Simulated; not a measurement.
**IrRh3: what a guessed cell relaxes into**

The task: take a trial cell of IrRh3 to zero force and stress.

Computed with an electronic-structure code (DFT PBE, scalar-relativistic, plane waves, PAW, unless a step's input says otherwise).

1 further run of the same task is left out (it didn't finish).

## Step 1: The system as given

Symmetry: P-6m2, No. 187, hexagonal system. The conventional cell has a = 2.703 Å, b = 2.703 Å, c = 8.681 Å, α = 90.00°, β = 90.00°, γ = 120.00°. Around Ir (site symmetry -6m2) lie 6 Rh at 2.67 Å and 6 Ir at 2.70 Å. Rh (site symmetry 3m) has 3 Ir at 2.67 Å and 9 Rh at 2.67 to 2.70 Å as nearest neighbours. Around Rh (site symmetry -6m2) lie 12 Rh at 2.67 to 2.70 Å.

As a file:

```cif
data_structure
_symmetry_space_group_name_H-M 'P 1'
_symmetry_Int_Tables_number 1
_cell_length_a 2.7026
_cell_length_b 2.7026
_cell_length_c 8.6806
_cell_angle_alpha 90.000
_cell_angle_beta 90.000
_cell_angle_gamma 120.000
_cell_volume 54.91
loop_
_atom_site_label
_atom_site_type_symbol
_atom_site_fract_x
_atom_site_fract_y
_atom_site_fract_z
_atom_site_occupancy
Ir1 Ir 0.66667 0.33333 0.50000 1
Rh1 Rh 0.33333 0.66667 0.75000 1
Rh2 Rh 0.33333 0.66667 0.25000 1
Rh3 Rh 0.66667 0.33333 0.00000 1
```


## Step 2: Probe: one point on a coarse mesh

input.yaml

```yaml
crystal:
  lattice:
    - [2.70257355, 0.0, 0.0]
    - [-1.35128677, 2.34049735, 0.0]
    - [0.0, 0.0, 8.68057658]
  atoms:
    - { symbol: Ir, position: [0.66666667, 0.33333333, 0.5] }
    - { symbol: Rh, position: [0.33333333, 0.66666667, 0.75] }
    - { symbol: Rh, position: [0.33333333, 0.66666667, 0.25] }
    - { symbol: Rh, position: [0.66666667, 0.33333333, 0.0] }
basis:
  ecutwfc: 420
kpoints:
  mp_grid: { grid: [6, 6, 2] }
hamiltonian:
  xc: pbe
scf:
  occupations: { method: gaussian, width: 0.1 }
  lower_state_search: "off"
output:
  forces: true
  stress: true
  eigenvalues: true
```

On the command line:

```sh
$ dft run input.yaml --threads 1 --pin off --max-ram 2560MiB --backend cpu --events-out ev --progress --plain --runs-dir out
```

The program printed, cut to the lines that bear on the results:

```text
[...]
SCF converged after 7 iterations
Free energy (F): -31143.746678 eV
[...]
E sigma→0 (E₀):  -31143.733692 eV
Entropy (-TS):   -0.025971 eV (-6.493 meV/atom)
Fermi energy:    23.480160 eV
[...]
--- Forces (eV/Å), atoms counted from 1 ---
  atom   1  Ir     0.00000000    -0.00000000     0.00000000
  atom   2  Rh    -0.00000000     0.00000000     0.00063904
  atom   3  Rh    -0.00000000     0.00000000    -0.00063904
  atom   4  Rh     0.00000000    -0.00000000     0.00000000
[...]
--- Stress (GPa, compression-positive) ---
       11.393017      -0.000000       0.000000
       -0.000000      11.393017       0.000000
        0.000000       0.000000       9.203865
  P = ⅓ Tr σ = 10.6633 GPa (106.633 kbar)
--- Band table (eV; the first three rows and the last of 14) ---
[...]
```

Run time: 2.2 s. Hardware: 1 thread of Intel Xeon at 2.70GHz, shared host; peak memory 0.33 GiB.

The probe gives pressure 10.7 GPa, largest force 0.00 eV/Å, gap on this mesh none (metal). A guess like this is first relaxed loosely on the coarse mesh.

## Step 3: Rough relaxation on the coarse mesh

Edit input.yaml of step 2 so:

```diff
@@ -23 +23,6 @@
   eigenvalues: true
+relax:
+  adjacent_minimum: "off"
+  f_tol: 0.04
+  max_steps: 70
+  cell: { stress_tol: 0.4 }
```

On the command line:

```sh
$ dft run input.yaml --threads 1 --pin off --max-ram 2560MiB --backend cpu --events-out ev --progress --plain --runs-dir out
```

The program printed:

```text
Warning: RAYON_NUM_THREADS=1 ignored (pool sized by the plan → 1); use --threads N
Engine: dft, x86_64-unknown-linux-gnu
Pseudopotentials: kind: paw
Pseudopotential: Ir, paw, valence charge 17, recommended cutoff 420 eV (normal), Ir.paw
Pseudopotential: Rh, paw, valence charge 17, recommended cutoff 420 eV (normal), Rh.paw
Functional definition: PBE
  parameter kappa = 0.804
  parameter beta = 0.06672455060314922
  exchange = pbe_x(kappa = kappa, mu = beta*pi^2/3)
  correlation = pbe_c(beta = beta)
Crystal: 4 atoms, lattice volume = 54.908 Å³
Basis set: ecut = 420 eV, 1091 PW (Γ), exchange–correlation on 40×40×120 points (8 copies of the dense FFT grid, shifted against one another)
Bands: 41, of which v1, the nominal top of the filled ones, is band 34 counted from 1 (33 counted from 0)
Symmetry: 12 space group operations
Space group: P-6m2 (ITA 187), of the structure as read, at distance tolerance 3.8e-5 Å
k-points: 14 of 72 (time reversal used)
Non-local potential: Ir, projectors of the file, l = 0: 3, l = 1: 2, l = 2: 2, l = 3: 1
Non-local potential: Rh, projectors of the file, l = 0: 3, l = 1: 2, l = 2: 2, l = 3: 1
PAW form: soft (Blöchl's): semilocal exchange-correlation on the pseudo side does not see the compensation charge
PAW one-centre angular grid: Ir, 590 points (default); XC on 64 Gauss nodes
PAW one-centre angular grid: Rh, 590 points (default); XC on 64 Gauss nodes
Initial density: superposition of atomic densities (neutral atoms: chi_scale 0, normalization atom), corrected by the library's trained network
Initial wavefunctions: pseudopotential atomic-orbital guess
Functional: x = pbe(κ = 0.804, μ = 0.2195149727645171), c = pbe(β = 0.06672455060314922)
SCF iter   1: F=—  HF=-31143.752330 eV  |F-HF|=—  |Δ(HF+E_count)|=         —  Δρ=1.69e-2  dr2=3.91e-1  ethr=1.77e-3  ⟨swp⟩=6.0  Hψ=1953  notcnv=0  defer=2
preconditioner: auto → Kerker (q_TF=auto, 2.827 Å⁻¹)  [metal: Δε(μ)=0.037 eV  Ē_g=6.789 eV  σ=0.100 eV  W_gap=0.21  n_scr=24 (ndim 8)  ℏωp=30.1 eV  f_vac=0.000  D(μ)=5.05/eV (n_scr^D=64)]
SCF iter   2: F=—  HF=-31143.748879 eV  |F-HF|=—  |Δ(HF+E_count)|=   3.45e-3  Δρ=8.72e-3  dr2=1.18e-1  ethr=5.75e-4  ⟨swp⟩=1.0  Hψ=686  notcnv=0  defer=2
SCF iter   3: F=—  HF=-31143.746825 eV  |F-HF|=—  |Δ(HF+E_count)|=   2.05e-3  Δρ=1.08e-3  dr2=2.48e-3  ethr=1.74e-4  ⟨swp⟩=1.0  Hψ=560  notcnv=0  defer=2
SCF iter   4: F=—  HF=-31143.746681 eV  |F-HF|=—  |Δ(HF+E_count)|=   1.43e-4  Δρ=3.54e-4  dr2=4.31e-4  ethr=3.65e-6  ⟨swp⟩=1.3  Hψ=564  notcnv=0  defer=2
SCF iter   5: F=—  HF=-31143.746667 eV  |F-HF|=—  |Δ(HF+E_count)|=   1.46e-5  Δρ=1.05e-4  dr2=1.16e-5  ethr=6.34e-7  ⟨swp⟩=1.1  Hψ=561  notcnv=0  defer=2
SCF iter   6: F=—  HF=-31143.746678 eV  |F-HF|=—  |Δ(HF+E_count)|=   1.09e-5  Δρ=3.26e-5  dr2=3.50e-7  ethr=1.71e-8  ⟨swp⟩=2.4  Hψ=803  notcnv=0  defer=2
SCF iter   7: F=-31143.746678 eV  HF=-31143.746678 eV  |F-HF|=2.67e-8  |Δ(HF+E_count)|=   8.43e-9  Δρ=9.63e-6  dr2=4.31e-8  ethr=1.47e-10  ⟨swp⟩=6.9  Hψ=2021  notcnv=0
SCF 1 converged in 7 iterations: F = -31143.746678 eV  dr2 = 4.31e-8
relax step   1: F+E_penalty+E_count = -31143.74667783 eV  Δ(F+E_penalty+E_count) = +0.000e0 eV  max|allowed force component| = 6.390e-4 eV/Å  Δτ_max = 0.0000 Å  P = +10.663 GPa  Ω = 54.908 Å³  (7 SCF iters, dr2 threshold 1.00e-7 eV, accepted)
Crystal: 4 atoms, lattice volume = 59.059 Å³
Basis set: ecut = 420 eV, 1169 PW (Γ), exchange–correlation on 40×40×120 points (8 copies of the dense FFT grid, shifted against one another)
Initial density: handed on by an earlier stage of this run
Initial wavefunctions: those handed on with the density
iter 1 solved again at ethr=7.76e-4 eV; its pass at ethr=3.10e-3 eV (dr2=5.28e-1 eV) is discarded
SCF iter   1: F=—  HF=-31143.760643 eV  |F-HF|=—  |Δ(HF+E_count)|=         —  Δρ=1.45e-2  dr2=5.28e-1  ethr=7.76e-4  ⟨swp⟩=1.1  Hψ=2435  notcnv=0
preconditioner: auto → Kerker (q_TF=auto, 2.793 Å⁻¹)  [metal: Δε(μ)=0.012 eV  Ē_g=6.208 eV  σ=0.100 eV  W_gap=0.07  n_scr=24 (ndim 8)  ℏωp=29.0 eV  f_vac=0.000  D(μ)=6.32/eV (n_scr^D=66)]
SCF iter   2: F=—  HF=-31143.746443 eV  |F-HF|=—  |Δ(HF+E_count)|=   1.42e-2  Δρ=6.78e-3  dr2=1.38e-1  ethr=7.76e-4  ⟨swp⟩=1.0  Hψ=574  notcnv=0
SCF iter   3: F=—  HF=-31143.742249 eV  |F-HF|=—  |Δ(HF+E_count)|=   4.19e-3  Δρ=1.10e-3  dr2=3.07e-3  ethr=2.04e-4  ⟨swp⟩=1.0  Hψ=574  notcnv=0
SCF iter   4: F=—  HF=-31143.742082 eV  |F-HF|=—  |Δ(HF+E_count)|=   1.67e-4  Δρ=2.78e-4  dr2=2.99e-4  ethr=4.52e-6  ⟨swp⟩=1.1  Hψ=575  notcnv=0
SCF iter   5: F=—  HF=-31143.742030 eV  |F-HF|=—  |Δ(HF+E_count)|=   5.24e-5  Δρ=1.00e-4  dr2=4.69e-6  ethr=4.39e-7  ⟨swp⟩=1.0  Hψ=574  notcnv=0
SCF iter   6: F=-31143.742030 eV  HF=-31143.742030 eV  |F-HF|=7.91e-8  |Δ(HF+E_count)|=   1.96e-8  Δρ=2.57e-5  dr2=2.89e-7  ethr=5.88e-10  ⟨swp⟩=5.7  Hψ=2170  notcnv=0
SCF 2 converged in 6 iterations: F = -31143.742030 eV  dr2 = 2.89e-7
relax step   2: F+E_penalty+E_count = -31143.74202960 eV  Δ(F+E_penalty+E_count) = +4.648e-3 eV  max|allowed force component| = 1.217e-1 eV/Å  Δτ_max = 0.0001 Å  P = -9.408 GPa  Ω = 59.059 Å³  energy of the carried Pulay correction = -2.833e-3 eV  (6 SCF iters, dr2 threshold 4.00e-7 eV, rejected (line search))
Crystal: 4 atoms, lattice volume = 56.873 Å³
Basis set: ecut = 420 eV, 1127 PW (Γ), exchange–correlation on 40×40×120 points (8 copies of the dense FFT grid, shifted against one another)
iter 1 solved again at ethr=1.81e-4 eV; its pass at ethr=3.10e-3 eV (dr2=1.23e-1 eV) is discarded
SCF iter   1: F=—  HF=-31143.815161 eV  |F-HF|=—  |Δ(HF+E_count)|=         —  Δρ=7.25e-3  dr2=1.22e-1  ethr=1.81e-4  ⟨swp⟩=1.1  Hψ=2403  notcnv=0
preconditioner: auto → Kerker (q_TF=auto, 2.811 Å⁻¹)  [metal: Δε(μ)=0.045 eV  Ē_g=6.511 eV  σ=0.100 eV  W_gap=0.24  n_scr=24 (ndim 8)  ℏωp=29.5 eV  f_vac=0.000  D(μ)=5.56/eV (n_scr^D=64)]
SCF iter   2: F=—  HF=-31143.811669 eV  |F-HF|=—  |Δ(HF+E_count)|=   3.49e-3  Δρ=3.40e-3  dr2=3.20e-2  ethr=1.79e-4  ⟨swp⟩=1.0  Hψ=574  notcnv=0
SCF iter   3: F=—  HF=-31143.810626 eV  |F-HF|=—  |Δ(HF+E_count)|=   1.04e-3  Δρ=5.80e-4  dr2=1.10e-3  ethr=4.70e-5  ⟨swp⟩=1.0  Hψ=574  notcnv=0
SCF iter   4: F=—  HF=-31143.810582 eV  |F-HF|=—  |Δ(HF+E_count)|=   4.35e-5  Δρ=1.11e-4  dr2=5.99e-5  ethr=1.61e-6  ⟨swp⟩=1.0  Hψ=574  notcnv=0
SCF iter   5: F=—  HF=-31143.810560 eV  |F-HF|=—  |Δ(HF+E_count)|=   2.27e-5  Δρ=4.04e-5  dr2=5.11e-6  ethr=8.81e-8  ⟨swp⟩=1.1  Hψ=575  notcnv=0
SCF iter   6: F=—  HF=-31143.810563 eV  |F-HF|=—  |Δ(HF+E_count)|=   3.29e-6  Δρ=1.11e-5  dr2=9.04e-8  ethr=7.51e-9  ⟨swp⟩=1.3  Hψ=580  notcnv=0
SCF iter   7: F=—  HF=-31143.810563 eV  |F-HF|=—  |Δ(HF+E_count)|=   1.35e-8  Δρ=3.02e-6  dr2=5.32e-9  ethr=1.33e-10  ⟨swp⟩=2.1  Hψ=794  notcnv=0
SCF iter   8: F=-31143.810563 eV  HF=-31143.810563 eV  |F-HF|=2.11e-10  |Δ(HF+E_count)|=  2.47e-10  Δρ=7.89e-7  dr2=3.81e-10  ethr=3.76e-12  ⟨swp⟩=4.1  Hψ=1825  notcnv=0
SCF 3 converged in 8 iterations: F = -31143.810563 eV  dr2 = 3.81e-10
relax step   3: F+E_penalty+E_count = -31143.81056283 eV  Δ(F+E_penalty+E_count) = -6.388e-2 eV  max|allowed force component| = 2.425e-2 eV/Å  Δτ_max = 0.0025 Å  P = +0.067 GPa  Ω = 56.873 Å³  energy of the carried Pulay correction = -1.366e-3 eV  (8 SCF iters, accepted)
Initial wavefunctions: pseudopotential atomic-orbital guess (no wavefunctions were taken with the density)
iter 1 solved again at ethr=5.43e-8 eV; its pass at ethr=3.10e-3 eV (dr2=3.69e-5 eV) is discarded
SCF iter   1: F=—  HF=-31143.811600 eV  |F-HF|=—  |Δ(HF+E_count)|=         —  Δρ=5.10e-4  dr2=3.86e-6  ethr=5.43e-8  ⟨swp⟩=3.0  Hψ=3316  notcnv=0
preconditioner: auto → Kerker (q_TF=auto, 2.811 Å⁻¹)  [metal: Δε(μ)=0.019 eV  Ē_g=6.499 eV  σ=0.100 eV  W_gap=0.11  n_scr=24 (ndim 8)  ℏωp=29.5 eV  f_vac=0.000  D(μ)=5.64/eV (n_scr^D=64)]
SCF iter   2: F=—  HF=-31143.811794 eV  |F-HF|=—  |Δ(HF+E_count)|=   1.94e-4  Δρ=2.60e-4  dr2=9.86e-7  ethr=5.67e-9  ⟨swp⟩=1.1  Hψ=577  notcnv=0
iter 3 did not close the SCF: its close was put off for the readings that it lacked (scf_convergence_deferred on its scf_iter line)
SCF iter   3: F=-31143.811868 eV  HF=-31143.811868 eV  |F-HF|=1.14e-8  |Δ(HF+E_count)|=   7.44e-5  Δρ=4.12e-6  dr2=1.51e-9  ethr=1.45e-9  ⟨swp⟩=2.1  Hψ=1053  notcnv=0
iter 4 did not close the SCF: its close was put off for the readings that it lacked (scf_convergence_deferred on its scf_iter line)
SCF iter   4: F=-31143.811868 eV  HF=-31143.811868 eV  |F-HF|=5.09e-11  |Δ(HF+E_count)|=   1.16e-8  Δρ=6.91e-7  dr2=2.16e-10  ethr=2.22e-12  ⟨swp⟩=2.0  Hψ=797  notcnv=0
iter 5 did not close the SCF: its close was put off for the readings that it lacked (scf_convergence_deferred on its scf_iter line)
SCF iter   5: F=-31143.811868 eV  HF=-31143.811868 eV  |F-HF|=2.91e-11  |Δ(HF+E_count)|=  4.00e-11  Δρ=1.87e-7  dr2=4.27e-11  ethr=1.00e-12  ⟨swp⟩=1.0  Hψ=574  notcnv=0
SCF iter   6: F=-31143.811868 eV  HF=-31143.811868 eV  |F-HF|=3.64e-12  |Δ(HF+E_count)|=  3.64e-12  Δρ=4.70e-8  dr2=4.06e-12  ethr=1.00e-12  ⟨swp⟩=1.1  Hψ=1205  notcnv=0
SCF 4 converged in 6 iterations: F = -31143.811868 eV  dr2 = 4.06e-12
relax step   4: F+E_penalty+E_count = -31143.81186841 eV  Δ(F+E_penalty+E_count) = -1.306e-3 eV  max|allowed force component| = 2.428e-2 eV/Å  Δτ_max = 0.0000 Å  P = +0.048 GPa  Ω = 56.873 Å³  stress off target by 1.36e-1 GPa  SCF on the basis re-selected at this cell (its energy is not comparable with the rows above)  (6 SCF iters)
basis re-selected at this cell: Δ(F+E_penalty+E_count) = -1.306e-3 eV, ΔP = -0.019 GPa vs the last step (what re-selecting the basis moved, of the pressure what is left beyond the Pulay correction that the steps carried, after the strain that the cell walked since its last selection, with what the two solves' SCF thresholds leave and, on support functions, any second-order correction that the steps lacked; it is no measure of the basis error at this ecutwfc). This SCF's stress stands 1.36e-1 GPa from its target on what of the cell is left free (relax.cell.stress_tol is 4.00e-1 GPa) and its largest allowed force component is 2.43e-2 eV/Å (relax.f_tol is 4.00e-2 eV/Å): within both
SCF converged after 6 iterations
Free energy (F): -31143.811868 eV
Harris-Foulkes:  -31143.811868 eV  (|F-HF|=3.64e-12)
Internal energy: -31143.783679 eV  (E = F + TS)
E sigma→0 (E₀):  -31143.797774 eV
Entropy (-TS):   -0.028190 eV (-7.047 meV/atom)
Fermi energy:    22.456628 eV
--- Per-component energies (eV) ---
  E_band       = -381.596842
  E_kinetic    = 2340.553793
  E_local      = -5885.660169  (includes V_loc(G=0)·N_el)
  E_nonlocal   = 1136.489127
  E_hartree    = 2103.345595
  E_xc         = -932.875326
  E_vxc        = -1134.742798  (∫ρ·V_xc dr)
  E_paw        = -19983.986450  (= ΣΔE_a)
  E_vpaw       = -1044.930673  (= ΣTr[D̂ρ^β])
  E_aug_tail   = 0.002692  (compensation charges beyond the density's cutoff)
  E_ewald      = -9921.652940
  E_smearing   = -0.028190  (= −TS)
  E_closure    = 0.000000  (closes the sum)
  Σ components = -31143.811868   (vs F -31143.811868, Δ=0.00e0)
--- Forces (eV/Å), atoms counted from 1 ---
  atom   1  Ir    -0.00000000    -0.00000000     0.00000000
  atom   2  Rh    -0.00000000     0.00000000    -0.02428054
  atom   3  Rh     0.00000000     0.00000000     0.02428054
  atom   4  Rh     0.00000000    -0.00000000     0.00000000
  max |Σ_I F_I| component: 1.16e-17 eV/Å
--- Stress (GPa, compression-positive) ---
        0.135792      -0.000000       0.000000
        0.000000       0.135792       0.000000
        0.000000       0.000000      -0.126950
  P = ⅓ Tr σ = 0.0482 GPa (0.482 kbar)
--- Band table (eV; the first three rows and the last of 14) ---
  k-point 0: bands = ["-70.1640", "-56.3312", "-56.3230", "-56.1550", "-27.0855", "-26.7449", "-26.7449", "-24.4391", "-24.2953", "-23.9320", "-23.9240", "-23.9240", "-23.9164", "-23.9164", "-23.7572", "-23.7572", "13.2883", "15.5582", "16.4150", "16.5371", "19.0473", "19.0473", "19.1112", "19.2731", "19.4225", "19.4225", "19.6008", "19.6407", "19.6407", "20.1107", "20.1107", "20.5320", "20.5320", "22.0500", "22.0500", "22.2401", "22.2401", "22.7699", "22.7699", "23.0968", "30.8261"]
  k-point 1: bands = ["-70.1640", "-56.3314", "-56.3228", "-56.1550", "-27.0854", "-26.7449", "-26.7449", "-24.4599", "-24.2652", "-23.9415", "-23.9246", "-23.9246", "-23.9157", "-23.9157", "-23.7572", "-23.7572", "13.4111", "15.2900", "16.0814", "16.7391", "19.0243", "19.0243", "19.1341", "19.4009", "19.4009", "19.4094", "19.7384", "19.7384", "19.9241", "19.9241", "21.0973", "21.1548", "21.1548", "21.1898", "21.1898", "21.3093", "22.6007", "22.6007", "22.7854", "22.7854", "33.4977"]
  k-point 2: bands = ["-70.1544", "-56.3148", "-56.3083", "-56.1422", "-27.0639", "-26.8854", "-26.7786", "-24.4065", "-24.2883", "-24.0528", "-24.0398", "-23.9551", "-23.9447", "-23.9186", "-23.8635", "-23.7821", "14.2619", "16.3599", "17.0541", "17.0713", "18.2998", "18.3936", "18.5996", "19.3997", "19.4485", "19.5511", "19.7408", "19.7932", "19.8929", "20.1333", "20.2832", "20.3880", "20.7346", "20.7424", "22.0218", "22.1588", "22.5671", "22.8112", "22.9907", "26.6617", "30.7310"]
  k-point 13: bands = ["-70.1208", "-56.2568", "-56.2568", "-56.0975", "-27.1348", "-27.1264", "-26.9880", "-24.3145", "-24.3117", "-24.2693", "-24.2359", "-24.2317", "-24.2120", "-24.0563", "-23.9986", "-23.9651", "17.0007", "17.4088", "17.5058", "17.5339", "17.6215", "18.0272", "18.2631", "18.7376", "19.1710", "19.3015", "19.3672", "19.4260", "20.5725", "20.7766", "21.8067", "21.8868", "22.6090", "22.6298", "22.6306", "22.8716", "27.8187", "29.0747", "29.2085", "29.3140", "29.8244"]
--- Relaxed structure (3 steps of the walk, 2 accepted, 1 SCFs on fresh bases) ---
  F+E_penalty+E_count = -31143.81186841 eV   max|allowed force component| = 2.428e-2 eV/Å   (the final SCF, on the basis selected at the relaxed cell)
  cell:  # Å, volume = 56.8727 Å³
    - [2.740154536553327, -2.9268934352320325e-9, 0.0]
    - [-1.3700772657418994, 2.373043440413803, 0.0]
    - [0.0, 0.0, 8.746275422756382]
  atoms:
    - { symbol: Ir, position: [0.6666666666666665, 0.33333333333333337, 0.49999999999999994] }
    - { symbol: Rh, position: [0.3333333333333333, 0.6666666666666666, 0.7497138399870924] }
    - { symbol: Rh, position: [0.3333333333333333, 0.6666666666666666, 0.25028616001290754] }
    - { symbol: Rh, position: [0.6666666666666665, 0.33333333333333337, 0.0] }
```

It took 10 s on 1 thread of Intel Xeon at 2.70GHz, shared host; peak memory 0.36 GiB.

The steps of the relaxation:

| step | energy from step 1 (eV/cell) | largest force component (eV/Å) | pressure (GPa) | volume (Å³) |
| --- | --- | --- | --- | --- |
| 1 | 0.0000 | 0.0006 | 10.66 | 54.91 |
| 2 | 0.0046 | 0.1217 | -9.41 | 59.06 |
| 3 | -0.0639 | 0.0243 | 0.07 | 56.87 |
| 4 | -0.0652 | 0.0243 | 0.05 | 56.87 |

Step 1 is the start. Step 4 repeats the geometry before it on a plane-wave basis chosen anew for that cell, so its energy need not be comparable with the rows above. Step 2 was tried and not accepted.

|  | before | after | change |
| --- | --- | --- | --- |
| a (Å) | 2.703 | 2.740 | +1.4 % |
| b (Å) | 2.703 | 2.740 | +1.4 % |
| c (Å) | 8.681 | 8.746 | +0.8 % |
| volume (Å³/atom) | 13.73 | 14.22 | +3.6 % |
| shortest distance (Å) | 2.673 | 2.697 | +0.9 % |
| space group (0.01 Å) | P-6m2 | P-6m2 | same |

Forces and stress were held to the start's 12 operations: a distortion of lower symmetry was not tested.

## Step 4: Spin check on a coarse mesh

input.yaml

```yaml
crystal:
  lattice:
    - [2.7401545366, 0.0, 0.0]
    - [-1.3700772683, 2.373043439, 0.0]
    - [0.0, 0.0, 8.7462754228]
  atoms:
    - { symbol: Ir, position: [0.6666666667, 0.3333333333, 0.5], spin: 1.0 }
    - { symbol: Rh, position: [0.3333333333, 0.6666666667, 0.74971384], spin: 1.0 }
    - { symbol: Rh, position: [0.3333333333, 0.6666666667, 0.25028616], spin: 1.0 }
    - { symbol: Rh, position: [0.6666666667, 0.3333333333, 0.0], spin: 1.0 }
basis:
  ecutwfc: 420
kpoints:
  mp_grid: { grid: [6, 6, 2] }
hamiltonian:
  xc: pbe
scf:
  occupations: { method: gaussian, width: 0.1 }
  lower_state_search: "off"
output:
  forces: true
  stress: true
  eigenvalues: true
  populations: true
magnetization:
  spin_polarized: true
```

On the command line:

```sh
$ dft run input.yaml --threads 1 --pin off --max-ram 2560MiB --backend cpu --events-out ev --progress --plain --runs-dir out
```

The program printed, cut to the lines that bear on the results:

```text
[...]
SCF converged after 21 iterations
Magnetization: 0.0000 μB (34.0000 up, 34.0000 down)
Absolute magnetization: 0.0000 μB (∫|ρ↑−ρ↓|, with the PAW one-centre terms)
Spin contamination: 0.0000 ħ² per cell (⟨S²⟩ above its minimum at these occupations)
Per-site moments (μB) at R_I (Å): [(3.227358317466401e-7, 1.1124475729102998), (2.240275238232294e-6, 1.1124475729102998), (2.2402752381497797e-6, 1.1124475729102998), (8.76484773996794e-6, 1.1141204620491)]
Free energy (F): -31143.811868 eV
[...]
E sigma→0 (E₀):  -31143.797774 eV
Entropy (-TS):   -0.028190 eV (-7.047 meV/atom)
Fermi energy:    22.456630 eV
[...]
--- Forces (eV/Å), atoms counted from 1 ---
  atom   1  Ir    -0.00000000    -0.00000000     0.00000000
  atom   2  Rh     0.00000000     0.00000000    -0.02428115
  atom   3  Rh     0.00000000     0.00000000     0.02428115
  atom   4  Rh     0.00000000    -0.00000000     0.00000000
[...]
--- Stress (GPa, compression-positive) ---
        0.135824      -0.000000       0.000000
        0.000000       0.135824       0.000000
        0.000000       0.000000      -0.126926
  P = ⅓ Tr σ = 0.0482 GPa (0.482 kbar)
--- Band table (eV; the first three rows and the last of 28) ---
[...]
--- Löwdin populations: 4 sites ---
  site symbol       q [e]    m [muB]
     0     Ir     16.7374     0.0000
     1     Rh     16.9260     0.0000
     2     Rh     16.9260     0.0000
     3     Rh     16.9186     0.0000
  spilling = 0.007234 (of n_electrons = 68.000000)
```

It took 11 s on 1 thread of Intel Xeon at 2.70GHz, shared host; peak memory 0.36 GiB.

Site by site:

| atom | Löwdin electrons |
| --- | --- |
| Ir1 | 16.74 |
| Rh2 | 16.93 |
| Rh3 | 16.93 |
| Rh4 | 16.92 |

The Löwdin counts miss 0.49 of the 68 electrons, which the atomic orbitals do not span, so they are no charges.

The same cell is solved with trial moments on Ir and Rh. The largest site moment that stays is 0.00 μB and the cell's total 0.00 μB. The workflow keeps spin only above 0.25 μB on a site, so the next run goes without spin.

[end of part 1 of 2]
